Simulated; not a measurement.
# CH5Cl3Si2: one molecule under many settings

Aim: run CH5Cl3Si2 under a spread of inputs, and see what each costs and gives.

The runs use an electronic-structure code, Gaussian basis; the settings change from run to run.

## (1) The molecule

The geometry comes from an earlier relaxation with PBE0-D4 in a triple-zeta def2 set; it is a stationary point, not always the lowest conformer.

11 atoms, charge 0, spin multiplicity 1.

Atoms are counted from 1 here; the program's logs count them from 0.

Bond lengths: Cl1–Si2 2.058 Å, Si2–C3 1.868 Å, Si2–H7 1.482 Å, Si2–H8 1.478 Å, C3–Si4 1.849 Å, C3–H9 1.094 Å, C3–H10 1.096 Å, Si4–Cl5 2.045 Å, Si4–Cl6 2.049 Å, Si4–H11 1.476 Å. Angles: Cl1–Si2–C3 109.2°, Cl1–Si2–H7 107.5°, Cl1–Si2–H8 107.8°, C3–Si2–H7 110.7°, C3–Si2–H8 111.1°, H7–Si2–H8 110.5°, Si2–C3–Si4 114.2°, Si2–C3–H9 109.1°, Si2–C3–H10 108.9°, Si4–C3–H9 109.4°, Si4–C3–H10 107.5°, H9–C3–H10 107.5°, C3–Si4–Cl5 110.6°, C3–Si4–Cl6 109.4°, C3–Si4–H11 112.5°, Cl5–Si4–Cl6 108.9°, Cl5–Si4–H11 107.8°, Cl6–Si4–H11 107.6°.

## (2) SPW92/aug-cc-pVDZ

Options: multiplicity 3, restricted open-shell orbitals, atoms shaken by 0.15 Å.

in.yaml reads:

```yaml
crystal:
  periodic: [false, false, false]
  atoms:
    - {symbol: Cl, position_ang: [-3.252649, -0.836669, -0.721008]}
    - {symbol: Si, position_ang: [-1.002725, -0.494681, -1.319251]}
    - {symbol: C, position_ang: [-0.617283, 0.616265, 0.786329]}
    - {symbol: Si, position_ang: [1.386859, 0.243603, 0.768394]}
    - {symbol: Cl, position_ang: [1.887885, 1.223613, 2.241811]}
    - {symbol: Cl, position_ang: [2.206086, 0.633676, -0.913923]}
    - {symbol: H, position_ang: [-0.581948, -1.752994, -1.000833]}
    - {symbol: H, position_ang: [-0.932273, 0.312622, -2.336299]}
    - {symbol: H, position_ang: [-0.665899, 1.524387, 0.496025]}
    - {symbol: H, position_ang: [-1.097881, 0.159561, 1.189142]}
    - {symbol: H, position_ang: [2.215936, -1.348980, 1.321248]}
basis:
  gaussian: {orbitals: aug-cc-pVDZ}
magnetization: {spin_polarized: false, initial_magnetization: 2}
hamiltonian: {xc: {name: SPW92}}
output: {forces: true}
```

The run is started by

```
> dft run in.yaml --threads 2 --pin off --events-out ev --progress --plain --max-ram 32768MiB --backend cpu
```

Log, shortened:

```text
Functional definition: SPW92
  name "SPW92"
  cite "Dirac, Proc. Camb. Phil. Soc. 26, 376 (1930) doi:10.1017/S0305004100016108"
  cite "Slater, Phys. Rev. 81, 385 (1951) doi:10.1103/PhysRev.81.385"
  cite "Perdew & Wang, Phys. Rev. B 45, 13244 (1992) doi:10.1103/PhysRevB.45.13244"
[...]
2191 factors; their error is unknown
[...]
mean field -54238.38058466 eV, -1993.2237223915 hartree, gradient 4.3e-6 eV, S^2 2.000000; 10 other end points of the search recorded, 0 dependent functions left out
[...]
reference -54238.38068664 eV, -1993.2237261391 hartree; 46, 44 occupied and 157, 159 virtual orbitals, 2191 factors
Total energy: -54238.38068664 eV, -1993.2237261391 hartree
Atom 0 at    -3.252649    -0.836669    -0.721008 Å, force     1.478958     0.753942     0.074062 eV/Å
Atom 1 at    -1.002725    -0.494681    -1.319251 Å, force    -2.032117    -1.317225     3.365720 eV/Å
Atom 2 at    -0.617283     0.616265     0.786329 Å, force    21.323157    10.028986   -13.919013 eV/Å
Atom 3 at     1.386859     0.243603     0.768394 Å, force    -3.849885    -7.174222    -1.136406 eV/Å
Atom 4 at     1.887885     1.223613     2.241811 Å, force     1.927899     4.340566     5.424833 eV/Å
Atom 5 at     2.206086     0.633676    -0.913923 Å, force     1.700089     1.197194    -3.263230 eV/Å
Atom 6 at    -0.581948    -1.752994    -1.000833 Å, force     1.136657    -2.791226     0.269447 eV/Å
Atom 7 at    -0.932273     0.312622    -2.336299 Å, force     0.179748     3.063308    -4.123793 eV/Å
Atom 8 at    -0.665899     1.524387     0.496025 Å, force    -1.117263     7.226661    -1.831409 eV/Å
Atom 9 at    -1.097881     0.159561     1.189142 Å, force   -19.059461   -17.336192    16.208876 eV/Å
Atom 10 at     2.215936    -1.348980     1.321248 Å, force    -1.687784     2.008208    -1.069087 eV/Å
Dipole moment:     0.516044     0.333822     0.192386 e Å
```

It took 29 s on 2 threads of AMD EPYC 7R13, shared host.

Largest force 30.439 eV/Å, dipole 3.09 D.

## (3) LC-wPBE/pcseg-2

This run has charge +1, multiplicity 2, restricted open-shell orbitals.

in.yaml reads:

```yaml
crystal:
  periodic: [false, false, false]
  atoms:
    - {symbol: Cl, position_ang: [-3.133509, -0.727083, -0.815529]}
    - {symbol: Si, position_ang: [-1.097290, -0.506623, -1.017846]}
    - {symbol: C, position_ang: [-0.418404, 0.341155, 0.501383]}
    - {symbol: Si, position_ang: [1.411922, 0.180647, 0.705569]}
    - {symbol: Cl, position_ang: [2.082753, 1.418164, 2.189057]}
    - {symbol: Cl, position_ang: [2.339439, 0.687114, -1.050319]}
    - {symbol: H, position_ang: [-0.515668, -1.861985, -1.166438]}
    - {symbol: H, position_ang: [-0.848773, 0.299704, -2.231901]}
    - {symbol: H, position_ang: [-0.689212, 1.401111, 0.470039]}
    - {symbol: H, position_ang: [-0.888950, -0.093595, 1.390642]}
    - {symbol: H, position_ang: [1.823193, -1.195508, 1.045844]}
basis:
  gaussian: {orbitals: pcseg-2}
total_charge: 1
magnetization: {spin_polarized: false, initial_magnetization: 1}
hamiltonian: {xc: {name: LC-wPBE}}
```

The command is unchanged.

Log, shortened:

```text
Functional definition: LC-wPBE
  name "LC-wPBE"
  cite "Vydrov & Scuseria, J. Chem. Phys. 125, 234109 (2006) doi:10.1063/1.2409292"
  cite "Heyd & Scuseria, J. Chem. Phys. 120, 7274 (2004) doi:10.1063/1.1668634"
  cite "Ernzerhof & Perdew, J. Chem. Phys. 109, 3313 (1998) doi:10.1063/1.476928"
  cite "Perdew, Burke & Ernzerhof, Phys. Rev. Lett. 77, 3865 (1996) doi:10.1103/PhysRevLett.77.3865"
  parent pbe
[...]
1746 factors; their error is unknown
442 factors; integrals over basis functions are off by at most 8.3e-5 eV
[...]
mean field -54422.55267571 eV, -1999.9919219014 hartree, gradient 1.7e-5 eV, S^2 0.750000; 8 other end points of the search recorded, 0 dependent functions left out
reference -54422.55267572 eV, -1999.9919219017 hartree; 45, 44 occupied and 225, 226 virtual orbitals, 1746 factors
Total energy: -54422.55267572 eV, -1999.9919219017 hartree
```

It took 51 s on 2 threads of AMD EPYC 7R13, shared host; peak memory 1.4 GiB.

## (4) PBE/pcseg-2

Options: atoms shaken by 0.15 Å, finite nuclei.

in.yaml reads:

```yaml
crystal:
  periodic: [false, false, false]
  atoms:
    - {symbol: Cl, position_ang: [-3.301081, -0.587941, -0.943613]}
    - {symbol: Si, position_ang: [-1.207297, -0.585405, -0.842606]}
    - {symbol: C, position_ang: [-0.306009, 0.193809, 0.528321]}
    - {symbol: Si, position_ang: [1.547528, 0.309499, 0.579565]}
    - {symbol: Cl, position_ang: [2.060125, 1.285332, 2.072185]}
    - {symbol: Cl, position_ang: [2.725216, 0.448424, -0.857523]}
    - {symbol: H, position_ang: [-0.525113, -1.652817, -0.912311]}
    - {symbol: H, position_ang: [-0.877887, 0.087001, -2.216259]}
    - {symbol: H, position_ang: [-0.616612, 1.426975, 0.472749]}
    - {symbol: H, position_ang: [-0.878872, 0.154528, 1.416345]}
    - {symbol: H, position_ang: [1.952607, -1.115581, 1.049102]}
basis:
  gaussian: {orbitals: pcseg-2, nuclear_model: gaussian}
hamiltonian: {xc: {name: PBE}}
```

Launched as before.

Log:

```text
Functional definition: PBE
  name "PBE"
  cite "Perdew, Burke & Ernzerhof, Phys. Rev. Lett. 77, 3865 (1996) doi:10.1103/PhysRevLett.77.3865"
  parent pbe
  parameter kappa = 0.804
  parameter beta = 0.06672455060314922
  exchange = pbe_x(kappa = kappa, mu = beta*pi^2/3)
  correlation = pbe_c(beta = beta)
1746 factors; their error is unknown
mean field evaluation 1: about -54409.4249 eV, gradient 7.1e1 eV
mean field evaluation 2: about -54380.0629 eV, gradient 1.1e2 eV
mean field evaluation 4: about -54421.2771 eV, gradient 9.1e0 eV
mean field evaluation 8: about -54421.4627 eV, gradient 1.7e-1 eV
mean field evaluation 16: about -54421.3968 eV, gradient 1.6e-4 eV
mean field -54421.39676924 eV, -1999.9494431218 hartree, gradient 3.4e-5 eV, S^2 0.000000; 0 other end points of the search recorded, 0 dependent functions left out
reference -54421.39682142 eV, -1999.9494450397 hartree; 45, 45 occupied and 225, 225 virtual orbitals, 1746 factors
Total energy: -54421.39682142 eV, -1999.9494450397 hartree
```

It took 4.8 s on 2 threads of AMD EPYC 7R13, shared host.

## (5) BHLYP/aug-cc-pVTZ

This run has charge +1, multiplicity 2, atoms shaken by 0.03 Å, a point charge of -1.00 e beside it, D4 dispersion.

in.yaml reads:

```yaml
crystal:
  periodic: [false, false, false]
  atoms:
    - {symbol: Cl, position_ang: [-3.110495, -0.736535, -0.833714]}
    - {symbol: Si, position_ang: [-1.090394, -0.494347, -1.072780]}
    - {symbol: C, position_ang: [-0.390411, 0.363642, 0.440613]}
    - {symbol: Si, position_ang: [1.326719, 0.138304, 0.742191]}
    - {symbol: Cl, position_ang: [2.085521, 1.390546, 2.166785]}
    - {symbol: Cl, position_ang: [2.324129, 0.707015, -1.001513]}
    - {symbol: H, position_ang: [-0.541037, -1.861474, -1.188356]}
    - {symbol: H, position_ang: [-0.874402, 0.285506, -2.232235]}
    - {symbol: H, position_ang: [-0.675607, 1.402825, 0.502593]}
    - {symbol: H, position_ang: [-0.911253, -0.119648, 1.397649]}
    - {symbol: H, position_ang: [1.827675, -1.168997, 1.024384]}
basis:
  gaussian: {orbitals: aug-cc-pVTZ, point_charges: [{charge: -1.00, position_ang: [6.096, -0.908, -0.088]}]}
total_charge: 1
magnetization: {spin_polarized: true, initial_magnetization: 1}
hamiltonian: {xc: {name: BHLYP}, dispersion: d4}
```

The run is started by

```
> dft run in.yaml --threads 2 --pin off --events-out ev --progress --plain --max-ram 32768MiB --backend cuda --devices 0, --max-vram 18GiB
```

Log:

```text
Functional definition: BHLYP
  name "BHLYP"
  cite "Becke, J. Chem. Phys. 98, 1372 (1993) doi:10.1063/1.464304"
  cite "Becke, Phys. Rev. A 38, 3098 (1988) doi:10.1103/PhysRevA.38.3098"
  cite "Lee, Yang & Parr, Phys. Rev. B 37, 785 (1988) doi:10.1103/PhysRevB.37.785"
  parameter a = 0.5
  exchange = (1 - a)*b88_x + a*exact_x
  correlation = lyp_c
2534 factors; their error is unknown
mean field evaluation 1: about -54431.9604 eV, gradient 4.1e1 eV
mean field evaluation 2: about -54424.2712 eV, gradient 5.0e1 eV
mean field evaluation 4: about -54439.5677 eV, gradient 4.4e0 eV
mean field evaluation 8: about -54439.6957 eV, gradient 1.8e-1 eV
mean field evaluation 16: about -54440.0278 eV, gradient 3.8e-2 eV
mean field evaluation 32: about -54440.1240 eV, gradient 3.0e-3 eV
mean field -54440.12399163 eV, -2000.6376558512 hartree, gradient 7.2e-6 eV, S^2 0.757608; 6 other end points of the search recorded, 0 dependent functions left out
reference -54440.12423594 eV, -2000.6376648291 hartree; 45, 44 occupied and 366, 367 virtual orbitals, 2534 factors
Total energy: -54440.62389638 eV, -2000.6560270116 hartree
```

Run time: 13 s. Hardware: 1 × H100 (card shared with other runs) with 2 threads of AMD EPYC 7R13, shared host; peak host memory 1.1 GiB.

⟨S²⟩ 0.758.

## (6) revPBE/x2c-TZVPPall

Options: high accuracy.

in.yaml reads:

```yaml
crystal:
  periodic: [false, false, false]
  atoms:
    - {symbol: Cl, position_ang: [-3.133509, -0.727083, -0.815529]}
    - {symbol: Si, position_ang: [-1.097290, -0.506623, -1.017846]}
    - {symbol: C, position_ang: [-0.418404, 0.341155, 0.501383]}
    - {symbol: Si, position_ang: [1.411922, 0.180647, 0.705569]}
    - {symbol: Cl, position_ang: [2.082753, 1.418164, 2.189057]}
    - {symbol: Cl, position_ang: [2.339439, 0.687114, -1.050319]}
    - {symbol: H, position_ang: [-0.515668, -1.861985, -1.166438]}
    - {symbol: H, position_ang: [-0.848773, 0.299704, -2.231901]}
    - {symbol: H, position_ang: [-0.689212, 1.401111, 0.470039]}
    - {symbol: H, position_ang: [-0.888950, -0.093595, 1.390642]}
    - {symbol: H, position_ang: [1.823193, -1.195508, 1.045844]}
basis:
  gaussian: {orbitals: x2c-TZVPPall}
hamiltonian: {xc: {name: revPBE}}
accuracy: high
output: {forces: true}
```

Same command.

Log, shortened:

```text
Functional definition: revPBE
  name "revPBE"
  cite "Zhang & Yang, Phys. Rev. Lett. 80, 890 (1998) doi:10.1103/PhysRevLett.80.890"
  cite "Perdew, Burke & Ernzerhof, Phys. Rev. Lett. 77, 3865 (1996) doi:10.1103/PhysRevLett.77.3865"
[...]
5159 factors; integrals over basis functions are off by at most 3.2e-8 eV
[...]
mean field -54587.88628452 eV, -2006.0678199579 hartree, gradient 2.5e-8 eV, S^2 0.000000; 0 other end points of the search recorded, 0 dependent functions left out
[...]
reference -54587.88628972 eV, -2006.0678201488 hartree; 45, 45 occupied and 266, 266 virtual orbitals, 5159 factors
Total energy: -54587.88628972 eV, -2006.0678201488 hartree
Relativity: scalar
Atom 0 at    -3.133509    -0.727083    -0.815529 Å, force    -0.460020    -0.062243     0.014894 eV/Å
Atom 1 at    -1.097290    -0.506623    -1.017846 Å, force     0.080293    -0.069686    -0.149512 eV/Å
Atom 2 at    -0.418404     0.341155     0.501383 Å, force    -0.094256     0.048877     0.076761 eV/Å
Atom 3 at     1.411922     0.180647     0.705569 Å, force     0.031211    -0.168980     0.047212 eV/Å
Atom 4 at     2.082753     1.418164     2.189057 Å, force     0.176491     0.282824     0.390687 eV/Å
Atom 5 at     2.339439     0.687114    -1.050319 Å, force     0.268450     0.107490    -0.417959 eV/Å
Atom 6 at    -0.515668    -1.861985    -1.166438 Å, force     0.077532    -0.175692    -0.036066 eV/Å
Atom 7 at    -0.848773     0.299704    -2.231901 Å, force     0.037014     0.096519    -0.168046 eV/Å
Atom 8 at    -0.689212     1.401111     0.470039 Å, force    -0.064269     0.211259     0.007291 eV/Å
Atom 9 at    -0.888950    -0.093595     1.390642 Å, force    -0.104474    -0.074908     0.181982 eV/Å
Atom 10 at     1.823193    -1.195508     1.045844 Å, force     0.052029    -0.195461     0.052755 eV/Å
Dipole moment:    -0.035250    -0.036216     0.103713 e Å
```

Run time: 9.5 s. Hardware: 1 × H100 (card shared with other runs) with 2 threads of AMD EPYC 7R13, shared host; peak host memory 1.3 GiB.

Largest force 0.514 eV/Å, dipole 0.55 D.

[end of part 1 of 2]
